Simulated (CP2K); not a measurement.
# TaO3: band structure with r2SCAN

TaO3:

```
CELL_PARAMETERS angstrom
3.96034 0.00000 0.00000
0.00000 3.96034 0.00000
0.00000 0.00000 3.96034
ATOMIC_POSITIONS crystal
Ta 0.50000 0.50000 0.50000
O 0.50000 0.00000 0.50000
O 0.50000 0.50000 0.00000
O 0.00000 0.50000 0.50000
```

The cell comes from a database or a generator and needn't be the stable form of this composition.

| Quantity | Value |
| --- | --- |
| Program | CP2K 2026.2 |
| Task | band structure |
| Functional | r2SCAN |
| Potentials or basis | POTENTIAL_UZH Ta GTH-SCAN-q13, O GTH-SCAN-q6; TZVP-MOLOPT-SCAN-GTH basis |
| Density cutoff | 11565 eV |
| k mesh | 7 × 7 × 7 |
| Occupations | fermi-dirac, width 0.1 eV |
| Spin | no spin polarisation |
| SCF solver | diagonalisation with k points |
| Quickstep method | GPW |
| EPS_DEFAULT | 1.0E-10 |
| EPS_SCF | 1.0E-6 |
| MAX_SCF | 100 |
| SCF_GUESS | ATOMIC |
| k points reduced by the point group | yes |
| Mesh centred on Gamma | yes |
| CHOLESKY | OFF |
| EPS_EIGVAL | 1.0E-7 |
| MIXING METHOD | BROYDEN_MIXING |
| MIXING ALPHA | 0.4 |
| NBUFFER | 8 |
| NGRIDS | 5 |
| Basis sets | Ta TZVP-MOLOPT-SCAN-GTH-q13, O TZVP-MOLOPT-SCAN-GTH-q6 |
| Potentials | Ta GTH-SCAN-q13 of POTENTIAL_UZH, O GTH-SCAN-q6 of POTENTIAL_UZH |
| ADDED_MOS | [17] |
| Points a segment of the path (NPOINTS) | 6 |
| Bands added on the path | 4 |
| MPI ranks | 3 |
| REL_CUTOFF (Ry) | 60 Ry |
| MIXING BETA (1/bohr) | 1.5 1/bohr |
| CUTOFF of the grids | 850 Ry |

```
Pressure               : -9.8 GPa
Band gap on the k mesh : none (metal or under the smearing width)
Mulliken charges       : Ta +1.70; O -0.57 e
```

Levels at the corners of the path, in eV from the Fermi level:
```tsv
point	band 13	band 14	band 15	band 16	band 17	band 18	band 19	band 20
Γ	-0.69	-0.62	-0.62	-0.62	3.33	3.33	3.33	7.40
X	-1.74	-0.92	-0.63	-0.63	3.39	5.94	5.94	7.64
M	-1.53	-1.29	-1.29	0.36	5.98	5.98	7.42	8.77
Γ	-0.69	-0.62	-0.62	-0.62	3.33	3.33	3.33	7.40
R	-3.93	0.37	0.37	0.37	7.44	7.44	7.44	13.81
X	-1.74	-0.92	-0.63	-0.63	3.39	5.94	5.94	7.64
M	-1.53	-1.29	-1.29	0.36	5.98	5.98	7.42	8.77
R	-3.93	0.37	0.37	0.37	7.44	7.44	7.44	13.81
```

Run time: 59 s on 3 MPI ranks on Arm Neoverse V1, on a shared host.

Caveat: Mulliken charges move with the basis; spin-orbit coupling is left out, which moves the levels of the heavy elements; the basis of atomic orbitals isn't converged, which shifts pressures, moduli and gaps; an odd number of electrons without spin polarisation forces a metal; a magnetic or distorted state may lie lower.
